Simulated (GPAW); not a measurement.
# Cd2TeS (P3m1) in GPAW: equation of state

Aim: energy against volume of Cd2TeS in PBEsol, for its equilibrium volume and stiffness.

Program: GPAW 26.7.0. These are calculated values, not measurements. Logs are shortened: lines on timing, memory, paths and dates and some standing lists are left out, and cuts for length are marked. The log counts tension as positive stress, the text compression.

## (1) The structure

Symmetry: P3m1, No. 156, trigonal system. Conventional cell: a = 4.442 Å, b = 4.442 Å, c = 7.270 Å, α = 90.00°, β = 90.00°, γ = 120.00°. Te (site symmetry 3m) is surrounded by 4 Cd at 2.81 to 2.87 Å. Cd (site symmetry 3m) is surrounded by 3 S at 2.66 Å and 1 Te at 2.87 Å. Cd (site symmetry 3m) has 1 S at 2.57 Å and 3 Te at 2.81 Å as nearest neighbours. S (site symmetry 3m) is surrounded by 4 Cd at 2.57 to 2.66 Å.

The cell comes from a database or a generator and needn't be the stable form of this composition.

## (2) Equation of state, PBEsol

File run.py:

```python
from ase import Atoms
from ase.eos import EquationOfState
from ase.io import Trajectory
from ase.units import GPa
from gpaw import GPAW, PW, setup_paths

setup_paths.insert(0, '.')

atoms = Atoms(['Te', 'Cd', 'Cd', 'S'],
              cell=[[4.4422174482, 0.0, 0.0],
                    [-2.2211087241, 3.8470731593, 0.0],
                    [0.0, 0.0, 7.269635]],
              scaled_positions=[[0.0, 0.0, 0.630038],
                                [0.0, 0.0, 0.024255],
                                [0.6666666667, 0.3333333333, 0.473542],
                                [0.6666666667, 0.3333333333, 0.120165]],
              pbc=True)

traj = Trajectory('eos.traj', 'w')
volumes, energies = [], []
for x in [0.94, 0.96, 0.98, 1.0, 1.02, 1.04, 1.06]:
    a = atoms.copy()
    a.set_cell(atoms.cell * x**(1 / 3), scale_atoms=True)
    calc = GPAW(mode=PW(600),
                xc='PBEsol',
                kpts={'size': (7, 7, 4), 'gamma': True},
                occupations={'name': 'fermi-dirac', 'width': 0.05},
                nbands=31,
                convergence={'density': 1e-05, 'energy': 1e-05},
                maxiter=150,
                txt=f'eos-{x:.2f}.txt')
    a.calc = calc
    energies.append(a.get_potential_energy(force_consistent=True))
    volumes.append(a.get_volume())
    p = -a.get_stress()[:3].mean() / GPa
    calc.write(f'eos-{x:.2f}.gpw')
    traj.write(a)
    print(f'{x:.2f} {volumes[-1]:10.4f} A^3 {energies[-1]:14.6f} eV {p:9.3f} GPa', flush=True)

v0, e0, B = EquationOfState(volumes, energies, eos='birchmurnaghan').fit()
print(f'V0 = {v0:.4f} A^3, E0 = {e0:.6f} eV, B0 = {B / GPa:.2f} GPa')
```

Potentials or basis: PAW data sets generated in the run's folder for this functional, pw.

Launch:

```console
gpaw-setup -f PBEsol Cd S Te
OMP_NUM_THREADS=1 python run.py
```

Log:

```text
__  _  _
 | _ |_)|_||  |
 |__||  | ||/\| - 26.7.0

Input parameters:
  mode=PW(ecut=600.0),
  convergence={'density': 1e-05, 'energy': 1e-05},
  kpts=MonkhorstPack(size=(7, 7, 4), gamma=True),
  maxiter=150,
  nbands=31,
  occupations=Occupations(name='fermi-dirac', width=0.05),
  xc=XC(name='PBEsol')

Diagonalizing LCAO Hamiltonian
Converting LCAO to pw mode

       Te
             Cd

             S
       Cd

Atoms  # Å, Bohr magnetons
|   | symbol |        x |        y |        z |    initial magnetic moments |
|---|--------|----------|----------|----------|-----------------------------|
| 0 |     Te | 0.000000 | 0.000000 | 4.486648 | ( 0.0000,  0.0000,  0.0000) |
| 1 |     Cd | 0.000000 | 0.000000 | 0.172726 | ( 0.0000,  0.0000,  0.0000) |
| 2 |     Cd | 2.175767 | 1.256180 | 3.372203 | ( 0.0000,  0.0000,  0.0000) |
| 3 |      S | 2.175767 | 1.256180 | 0.855723 | ( 0.0000,  0.0000,  0.0000) |

Unit cell  # Å
| periodic |         x |        y |        z |  lengths |     angles |
|----------|-----------|----------|----------|----------|------------|
|      yes |  4.351535 | 0.000000 | 0.000000 | 4.351535 |  90.000000 |
|      yes | -2.175767 | 3.768539 | 0.000000 | 4.351535 |  90.000000 |
|      yes |  0.000000 | 0.000000 | 7.121233 | 7.121233 | 120.000000 |

Number of symmetries: 6
Symmetry operations  # r_c * U_cc + t_c -> r_c
|   | kind |            matrix            |
|---|------|------------------------------|
| 0 |  σ   |  1, 1, 0,  0,-1, 0,  0, 0, 1 |
| 1 |  E   |  1, 0, 0,  0, 1, 0,  0, 0, 1 |
| 2 |  C3  |  0, 1, 0, -1,-1, 0,  0, 0, 1 |
| 3 |  σ   |  0,-1, 0, -1, 0, 0,  0, 0, 1 |
| 4 |  σ   | -1, 0, 0,  1, 1, 0,  0, 0, 1 |
| 5 |  C3  | -1,-1, 0,  1, 0, 0,  0, 0, 1 |

BZ-sampling:
  Number of BZ points: 196
  Number of IBZ points: 28

  Monkhorst-Pack size: [7, 7, 4]
  Monkhorst-Pack shift: [0.0, 0.0, 0.125]

K-points  # in reciprocal-cell coordinates
|     |                                coordinates |     weight |
|-----|--------------------------------------------|------------|
|   0 | (  0.00000000,   0.00000000,   0.00000000) | 0.00510204 |
|   1 | (  0.00000000,   0.00000000,   0.25000000) | 0.01020408 |
|   2 | (  0.00000000,   0.00000000,   0.50000000) | 0.00510204 |
|   3 | (  0.14285714,   0.00000000,  -0.25000000) | 0.03061224 |
|   4 | (  0.14285714,   0.00000000,   0.00000000) | 0.03061224 |
|   5 | (  0.14285714,   0.00000000,   0.25000000) | 0.03061224 |
|   6 | (  0.14285714,   0.00000000,   0.50000000) | 0.03061224 |
|   7 | (  0.28571429,  -0.14285714,   0.00000000) | 0.03061224 |
|   8 | (  0.28571429,  -0.14285714,   0.25000000) | 0.06122449 |
|   9 | (  0.28571429,  -0.14285714,   0.50000000) | 0.03061224 |
| ... |                                            |            |
|  27 | (  0.42857143,   0.42857143,   0.50000000) | 0.03061224 |

Plane wave coefficients: 3911
Cutoff: 600.0 eV

Spin-components: 1 (collinear spins)
Bands:           31
Projectors:      22
Spin-degeneracy: 2
Datatype:        complex128

Parallelization:
  kpt:    1
  domain: 1
  band:   1

Density:
  Valence electrons: 36.0
  Components: 1
  Grid points: [25 25 42]
  Charge: 0.0  # |e|

Potential:
  Grid points: [25 25 42]

species:
  Te:
    name:    Tellurium
    Z:       52.0
    valence: 6
    core:    46
    charge:  0.0  # [|e|]
    compensation charges:
      type: gauss
      rc: 0.36  # [Å]
      lmax: 2
    cutoffs:
      filter: 2.09  # [Å]
      core: 3.17  # [Å]
    projectors
    | kind |    occ | energy [eV] | rcut [Å] |
    |------|--------|-------------|----------|
    |   5s |  2.000 |     -15.132 |    1.180 |
    |   5p |  4.000 |      -5.970 |    1.196 |
    |    s |        |      12.080 |    1.180 |
    |    p |        |      21.241 |    1.196 |
    |    d |        |       0.000 |    1.238 |

    Using partial waves for Te as LCAO basis

  Cd:
    name:    Cadmium
    Z:       48.0
    valence: 12
    core:    36
    charge:  0.0  # [|e|]
    compensation charges:
      type: gauss
      rc: 0.38  # [Å]
      lmax: 2
    cutoffs:
      filter: 2.12  # [Å]
      core: 2.62  # [Å]
    projectors
    | kind |    occ | energy [eV] | rcut [Å] |
    |------|--------|-------------|----------|
    |   5s |  2.000 |      -5.696 |    1.191 |
    |   5p |  0.000 |      -1.145 |    1.228 |
    |   4d | 10.000 |     -11.735 |    1.164 |
    |    s |        |      21.516 |    1.191 |
    |    p |        |      26.066 |    1.228 |
    |    d |        |      15.476 |    1.164 |

    Using partial waves for Cd as LCAO basis

  S:
    name:    Sulfur
    Z:       16.0
    valence: 6
    core:    10
    charge:  0.0  # [|e|]
    compensation charges:
      type: gauss
      rc: 0.24  # [Å]
      lmax: 2
    cutoffs:
      filter: 1.77  # [Å]
      core: 1.66  # [Å]
    projectors
    | kind |    occ | energy [eV] | rcut [Å] |
    |------|--------|-------------|----------|
    |   3s |  2.000 |     -17.192 |    0.974 |
    |   3p |  4.000 |      -6.978 |    0.979 |
    |    s |        |      10.020 |    0.974 |
    |    p |        |      20.234 |    0.979 |
    |    d |        |       0.000 |    0.900 |

    Using partial waves for S as LCAO basis

Reference energy: -499756.728607  # eV

eigensolver:
  PPCG
  Converge bands: occupied
  niter=2

density mixing:
  MSR1-Mixer
  Pratt-step length: 0.05
  Maximum mixing coefficient: 0.75
  Old densities: 10
  SVD Regularization: 0.005
  Good broyden scale: 1.0
  Trust region scale: 1.0
  Backstep threshold: 4.0
  History deletion threshold: 6.0
  Fourier metric: weight=20.0, sigma=0.015

occupation numbers:
  Fermi-Dirac:
    width: 0.0500  # eV

poisson solver:
  ecut: 4800.0  # eV

xc functional:
  name: PBEsol with 2 nearest neighbor stencil

convergence criteria:
- Maximum integral of absolute [dens]ity change: 1e-05 electrons / valence electron
- Maximum [total energy] change in last 3 cyles: 1e-05 eV / valence electron
- Maximum integral of absolute [eigenst]ate change: 4e-08 eV^2 / valence electron
maximum number of iterations: 150

SCF iterations
|iter     | |      energy | eigst |  dens |
|---------|-|-------------|-------|-------|
|iter:   1| |  -13.324281 | -0.39 |       |
|iter:   2| |  -13.165313 | -2.23 | -1.19 |
|iter:   3| |  -12.595998 | -1.51 | -1.24 |
|iter:   4| |  -12.587526 | -3.26 | -1.75 |
|iter:   5| |  -12.585761 | -3.70 | -2.21 |
|iter:   6| |  -12.585774 | -5.06 | -2.91 |
|iter:   7| |  -12.585768c| -5.86 | -3.41 |
|iter:   8| |  -12.585769c| -6.94 | -3.71 |
|iter:   9| |  -12.585769c| -8.05c| -4.42 |
|iter:  10| |  -12.585769c| -8.53c| -5.03c|

Converged in 10 steps
Energy contributions relative to reference atoms: (reference = -499756.728607)

Energy contributions:
  Kinetic:          33.434039
  Coulomb:         -30.655048
  Zero:              0.387797
  External:          0.000000
  Xc:              -15.751826
  Entropy:          -0.001461
  Spinorbit:         0.000000
  ----------------------------
  Free energy:     -12.586500
  Extrapolated:    -12.585769

dipole moment: (-14.472682, -29.634659, -22.316200)  # |e|*Ang

Fermi level: 4.132
Eigenvalues  # (at kpt = [0.000, 0.000, 0.000])
| band index |      eig [eV] | occ [0-2] |
|------------|---------------|-----------|
|          0 |        -8.806 |     2.000 |
|        ... |               |           |
|         11 |        -3.687 |     2.000 |
|         12 |        -0.912 |     2.000 |
|         13 |         2.412 |     2.000 |
|         14 |         2.412 |     2.000 |
|         15 |         3.373 |     2.000 |
|         16 |         4.055 |     1.648 |
[... 8 lines left out ...]
|         25 |        11.158 |     0.000 |
|         26 |        12.119 |     0.000 |
|        ... |               |           |
|         30 |        13.902 |     0.000 |

No gap
No difference between direct/indirect transitions

Stress tensor  # eV/Ang^3
|         x |         y |         z |
|-----------|-----------|-----------|
|  0.001894 | -0.000000 | -0.000000 |
|  0.000000 |  0.001894 |  0.000000 |
| -0.000000 |  0.000000 |  0.000801 |

# Writing to eos-0.94.gpw (mode='')
```

Run time: 6.3 min. Hardware: 1 thread of Arm Neoverse V2, shared host; peak memory 0.54 GiB.

Results:

```yaml
Equilibrium_volume: "29.07 Å³/atom (rough: see the caveat)"
Bulk_modulus_at_fixed_shape_and_positions: 51 GPa (rough)
```

Energy against volume, from the lowest point:
```
volume (Å³/atom)  energy (meV/atom)
          29.195               0.00
          29.816               2.79
          30.437               9.18
          31.059              18.79
          31.680              31.19
          32.301              46.07
          32.922              63.15
```

Caveat: the minimum lies near or beyond the end of the volumes run; the cell was scaled at fixed shape and fractional positions, which overstates the stiffness of a crystal with free parameters, most of all of layers and chains.
